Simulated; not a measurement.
# GeH6SeSi: single points with varied inputs

Aim: run GeH6SeSi under a spread of inputs, and see what each costs and gives.

Program: an electronic-structure code, Gaussian basis. Level of theory: the settings change from run to run. These are calculated values, not measurements.

## (1) The relaxed structure

An earlier PBE0-D4 in a triple-zeta def2 set relaxation fixed the geometry.

SMILES `[SiH3][Se][GeH3]`, 9 atoms, charge 0, spin multiplicity 1.

Atoms are counted from 1 here; the program's logs count them from 0.

Bond lengths: Si1–Se2 2.273 Å, Si1–H4 1.486 Å, Si1–H5 1.483 Å, Si1–H6 1.486 Å, Se2–Ge3 2.358 Å, Ge3–H7 1.536 Å, Ge3–H8 1.533 Å, Ge3–H9 1.536 Å. Angles: Se2–Si1–H4 110.9°, Se2–Si1–H5 106.5°, Se2–Si1–H6 111.0°, H4–Si1–H5 109.9°, H4–Si1–H6 108.6°, H5–Si1–H6 109.9°, Si1–Se2–Ge3 94.9°, Se2–Ge3–H7 109.7°, Se2–Ge3–H8 105.9°, Se2–Ge3–H9 109.8°, H7–Ge3–H8 110.8°, H7–Ge3–H9 109.8°, H8–Ge3–H9 110.7°.

## (2) HSE06/cc-pVTZ-DK

This run has density fitting with cc-pVTZ-jkfit, the search for lower states set to full.

in.yaml reads:

```yaml
crystal:
  periodic: [false, false, false]
  atoms:
    - {symbol: Si, position_ang: [-0.754887, 0.820513, -1.278457]}
    - {symbol: Se, position_ang: [1.367826, 0.708894, -0.472323]}
    - {symbol: Ge, position_ang: [0.847253, -0.801662, 1.261183]}
    - {symbol: H, position_ang: [-1.226756, -0.517818, -1.718716]}
    - {symbol: H, position_ang: [-0.718402, 1.749371, -2.434148]}
    - {symbol: H, position_ang: [-1.689694, 1.335012, -0.244475]}
    - {symbol: H, position_ang: [0.279276, -2.099036, 0.665964]}
    - {symbol: H, position_ang: [2.166349, -1.072089, 1.994083]}
    - {symbol: H, position_ang: [-0.182566, -0.169484, 2.209789]}
basis:
  gaussian: {orbitals: cc-pVTZ-DK, fitting: {mean_field: cc-pVTZ-jkfit}}
hamiltonian: {xc: {name: HSE06}}
scf: {lower_state_search: full}
```

On the command line:

```
$ dft run in.yaml --threads 4 --pin off --events-out ev --progress --plain --max-ram 10444MiB
```

Output:

```text
Functional definition: HSE06
  name "HSE06"
  cite "Heyd, Scuseria & Ernzerhof, J. Chem. Phys. 118, 8207 (2003) doi:10.1063/1.1564060"
  cite "Krukau, Vydrov, Izmaylov & Scuseria, J. Chem. Phys. 125, 224106 (2006) doi:10.1063/1.2404663"
  cite "Heyd & Scuseria, J. Chem. Phys. 120, 7274 (2004) doi:10.1063/1.1668634"
  cite "Ernzerhof & Perdew, J. Chem. Phys. 109, 3313 (1998) doi:10.1063/1.476928"
  cite "Perdew, Burke & Ernzerhof, Phys. Rev. Lett. 77, 3865 (1996) doi:10.1103/PhysRevLett.77.3865"
  parent pbe
  parameter a = 0.25
  parameter omega = 0.11/bohr
  # The whole range is PBE's own exchange, as in plane waves. The composition of these papers is wPBEh.
  exchange = pbe_x - a*pbe_x_sr(omega) + a*exact_x_sr(omega)
  correlation = pbe_c
715 factors; integrals over basis functions are off by at most 7.3e-1 eV
715 factors; integrals over basis functions are off by at most 1.8e-7 eV
mean field evaluation 1: about -131206.7825 eV, gradient 1.7e1 eV
mean field evaluation 2: about -131206.7809 eV, gradient 1.7e1 eV
mean field evaluation 4: about -131207.4019 eV, gradient 3.2e0 eV
mean field evaluation 8: about -131207.4255 eV, gradient 3.7e-2 eV
mean field -131207.42551938 eV, -4821.7839522500 hartree, gradient 1.7e-5 eV, S^2 0.000000; 0 other end points of the search recorded, 0 dependent functions left out
reference -131207.42556312 eV, -4821.7839538575 hartree; 43, 43 occupied and 161, 161 virtual orbitals, 715 factors
Total energy: -131207.42556312 eV, -4821.7839538575 hartree
Relativity: scalar
```

It took 2.3 s on 4 threads of INTEL XEON PLATINUM 8581C at 2.10GHz, shared host; peak memory 0.74 GiB.

## (3) B3LYP5/def2-TZVPP

This run has atoms shaken by 0.15 Å.

in.yaml reads:

```yaml
crystal:
  periodic: [false, false, false]
  atoms:
    - {symbol: Si, position_ang: [-0.593229, 0.715980, -1.145494]}
    - {symbol: Se, position_ang: [1.321570, 1.003551, -0.593120]}
    - {symbol: Ge, position_ang: [0.644824, -0.777967, 1.254774]}
    - {symbol: H, position_ang: [-1.312027, -0.432022, -1.549467]}
    - {symbol: H, position_ang: [-0.630984, 2.050329, -2.223058]}
    - {symbol: H, position_ang: [-1.725844, 1.373780, -0.341123]}
    - {symbol: H, position_ang: [0.380928, -1.975590, 0.410066]}
    - {symbol: H, position_ang: [2.427041, -1.054608, 1.864836]}
    - {symbol: H, position_ang: [-0.254236, -0.117636, 2.251221]}
basis:
  gaussian: {orbitals: def2-TZVPP}
hamiltonian: {xc: {name: B3LYP5}}
```

Same command.

Output, cut to the lines that bear on the results:

```text
Functional definition: B3LYP5
  name "B3LYP5"
  cite "Stephens, Devlin, Chabalowski & Frisch, J. Phys. Chem. 98, 11623 (1994) doi:10.1021/j100096a001"
  cite "Becke, Phys. Rev. A 38, 3098 (1988) doi:10.1103/PhysRevA.38.3098"
  cite "Lee, Yang & Parr, Phys. Rev. B 37, 785 (1988) doi:10.1103/PhysRevB.37.785"
  cite "Vosko, Wilk & Nusair, Can. J. Phys. 58, 1200 (1980) doi:10.1139/p80-159"
[...]
1443 factors; their error is unknown
[...]
mean field -129835.54221498 eV, -4771.3681707090 hartree, gradient 1.8e-5 eV, S^2 0.000000; 0 other end points of the search recorded, 0 dependent functions left out
reference -129835.54249145 eV, -4771.3681808694 hartree; 43, 43 occupied and 179, 179 virtual orbitals, 1443 factors
Total energy: -129835.54249145 eV, -4771.3681808694 hartree
```

It took 2 s on 4 threads of INTEL XEON PLATINUM 8581C at 2.10GHz, shared host; peak memory 0.59 GiB.

## (4) BHLYP/aug-cc-pVTZ

This run has atoms shaken by 0.03 Å, density fitting with def2-universal-jkfit, a point charge of 1.00 e beside it, high accuracy.

in.yaml reads:

```yaml
crystal:
  periodic: [false, false, false]
  atoms:
    - {symbol: Si, position_ang: [-0.783035, 0.809518, -1.285768]}
    - {symbol: Se, position_ang: [1.312513, 0.727794, -0.484475]}
    - {symbol: Ge, position_ang: [0.803854, -0.824854, 1.285057]}
    - {symbol: H, position_ang: [-1.185477, -0.512945, -1.765626]}
    - {symbol: H, position_ang: [-0.709782, 1.732836, -2.457761]}
    - {symbol: H, position_ang: [-1.673263, 1.271433, -0.241865]}
    - {symbol: H, position_ang: [0.244585, -2.058434, 0.635315]}
    - {symbol: H, position_ang: [2.168102, -1.082888, 1.993232]}
    - {symbol: H, position_ang: [-0.170611, -0.152718, 2.181090]}
basis:
  gaussian: {orbitals: aug-cc-pVTZ, fitting: {mean_field: def2-universal-jkfit}, point_charges: [{charge: 1.00, position_ang: [7.092, -0.224, 0.127]}]}
hamiltonian: {xc: {name: BHLYP}}
accuracy: high
```

Launched as before.

Output:

```text
Functional definition: BHLYP
  name "BHLYP"
  cite "Becke, J. Chem. Phys. 98, 1372 (1993) doi:10.1063/1.464304"
  cite "Becke, Phys. Rev. A 38, 3098 (1988) doi:10.1103/PhysRevA.38.3098"
  cite "Lee, Yang & Parr, Phys. Rev. B 37, 785 (1988) doi:10.1103/PhysRevB.37.785"
  parameter a = 0.5
  exchange = (1 - a)*b88_x + a*exact_x
  correlation = lyp_c
768 factors; integrals over basis functions are off by at most 1.1e0 eV
mean field evaluation 1: about -129845.5710 eV, gradient 1.3e1 eV
mean field evaluation 2: about -129845.9317 eV, gradient 8.5e0 eV
mean field evaluation 4: about -129846.0558 eV, gradient 4.0e-1 eV
mean field evaluation 8: about -129846.0564 eV, gradient 6.4e-3 eV
mean field evaluation 16: about -129846.0564 eV, gradient 5.5e-6 eV
mean field -129846.05637326 eV, -4771.7545588993 hartree, gradient 2.5e-8 eV, S^2 0.000000; 0 other end points of the search recorded, 0 dependent functions left out
reference -129846.05640971 eV, -4771.7545602387 hartree; 43, 43 occupied and 263, 263 virtual orbitals, 768 factors
Total energy: -129846.05640971 eV, -4771.7545602387 hartree
```

It took 8.5 s on 4 threads of INTEL XEON PLATINUM 8581C at 2.10GHz, shared host; peak memory 0.76 GiB.

## (5) revPBE0/cc-pVTZ

Options: charge +1, multiplicity 2, the search for lower states set to full.

in.yaml reads:

```yaml
crystal:
  periodic: [false, false, false]
  atoms:
    - {symbol: Si, position_ang: [-0.754887, 0.820513, -1.278457]}
    - {symbol: Se, position_ang: [1.367826, 0.708894, -0.472323]}
    - {symbol: Ge, position_ang: [0.847253, -0.801662, 1.261183]}
    - {symbol: H, position_ang: [-1.226756, -0.517818, -1.718716]}
    - {symbol: H, position_ang: [-0.718402, 1.749371, -2.434148]}
    - {symbol: H, position_ang: [-1.689694, 1.335012, -0.244475]}
    - {symbol: H, position_ang: [0.279276, -2.099036, 0.665964]}
    - {symbol: H, position_ang: [2.166349, -1.072089, 1.994083]}
    - {symbol: H, position_ang: [-0.182566, -0.169484, 2.209789]}
basis:
  gaussian: {orbitals: cc-pVTZ}
total_charge: 1
magnetization: {spin_polarized: true, initial_magnetization: 1}
hamiltonian: {xc: {name: revPBE0}}
scf: {lower_state_search: full}
```

Launched as before.

Output, cut to the lines that bear on the results:

```text
Functional definition: revPBE0
  name "revPBE0"
  cite "Zhang & Yang, Phys. Rev. Lett. 80, 890 (1998) doi:10.1103/PhysRevLett.80.890"
  cite "Adamo & Barone, J. Chem. Phys. 110, 6158 (1999) doi:10.1063/1.478522"
  cite "Perdew, Burke & Ernzerhof, Phys. Rev. Lett. 77, 3865 (1996) doi:10.1103/PhysRevLett.77.3865"
[...]
1477 factors; their error is unknown
[...]
mean field -129828.27285780 eV, -4771.1010267601 hartree, gradient 2.7e-5 eV, S^2 0.755290; 3 other end points of the search recorded, 0 dependent functions left out
reference -129828.27290194 eV, -4771.1010283821 hartree; 43, 42 occupied and 161, 162 virtual orbitals, 1477 factors
Total energy: -129828.27290194 eV, -4771.1010283821 hartree
```

Run time: 11 s. Hardware: 4 threads of INTEL XEON PLATINUM 8581C at 2.10GHz, shared host; peak memory 1 GiB.

⟨S²⟩ 0.755.

## (6) LC-wPBE/aug-cc-pVDZ

This run has density fitting with def2-universal-jkfit.

in.yaml, as its differences from that of step 5:

```diff
@@ -13,6 +13,4 @@
 basis:
-  gaussian: {orbitals: cc-pVTZ}
-total_charge: 1
-magnetization: {spin_polarized: true, initial_magnetization: 1}
-hamiltonian: {xc: {name: revPBE0}}
-scf: {lower_state_search: full}
+  gaussian: {orbitals: aug-cc-pVDZ, fitting: {mean_field: def2-universal-jkfit}}
+hamiltonian: {xc: {name: LC-wPBE}}
+output: {forces: true}
```

Same command.

Output, cut to the lines that bear on the results:

```text
Functional definition: LC-wPBE
  name "LC-wPBE"
  cite "Vydrov & Scuseria, J. Chem. Phys. 125, 234109 (2006) doi:10.1063/1.2409292"
  cite "Heyd & Scuseria, J. Chem. Phys. 120, 7274 (2004) doi:10.1063/1.1668634"
  cite "Ernzerhof & Perdew, J. Chem. Phys. 109, 3313 (1998) doi:10.1063/1.476928"
  cite "Perdew, Burke & Ernzerhof, Phys. Rev. Lett. 77, 3865 (1996) doi:10.1103/PhysRevLett.77.3865"
  parent pbe
[...]
768 factors; integrals over basis functions are off by at most 3.5e-1 eV
768 factors; integrals over basis functions are off by at most 4.2e-3 eV
[...]
mean field -129823.78204394 eV, -4770.9359923949 hartree, gradient 5.5e-6 eV, S^2 0.000000; 0 other end points of the search recorded, 0 dependent functions left out
[...]
reference -129823.78204395 eV, -4770.9359923952 hartree; 43, 43 occupied and 110, 110 virtual orbitals, 768 factors
Total energy: -129823.78204395 eV, -4770.9359923952 hartree
Atom 0 at    -0.754887     0.820513    -1.278457 Å, force     0.033467     0.008425     0.000149 eV/Å
Atom 1 at     1.367826     0.708894    -0.472323 Å, force    -0.048271    -0.152000     0.175419 eV/Å
Atom 2 at     0.847253    -0.801662     1.261183 Å, force     0.034410     0.016417    -0.009121 eV/Å
Atom 3 at    -1.226756    -0.517818    -1.718716 Å, force    -0.012525    -0.120926    -0.037020 eV/Å
Atom 4 at    -0.718402     1.749371    -2.434148 Å, force     0.011941     0.078320    -0.094534 eV/Å
Atom 5 at    -1.689694     1.335012    -0.244475 Å, force    -0.055757     0.052613     0.101369 eV/Å
Atom 6 at     0.279276    -2.099036     0.665964 Å, force     0.057047     0.125691     0.032810 eV/Å
Atom 7 at     2.166349    -1.072089     1.994083 Å, force    -0.116247     0.028837    -0.070881 eV/Å
Atom 8 at    -0.182566    -0.169484     2.209789 Å, force     0.095933    -0.037376    -0.098190 eV/Å
Dipole moment:    -0.173481    -0.142632     0.124575 e Å
```

Run time: 1.7 s. Hardware: 4 threads of INTEL XEON PLATINUM 8581C at 2.10GHz, shared host; peak memory 0.44 GiB.

Largest force 0.237 eV/Å, dipole 1.23 D.

(Part 1 of 2 ends here.)

Hardware for the timed runs behind this: 4 threads of Intel Xeon Platinum 8581C. The machines were shared with other jobs. The program was a development build.
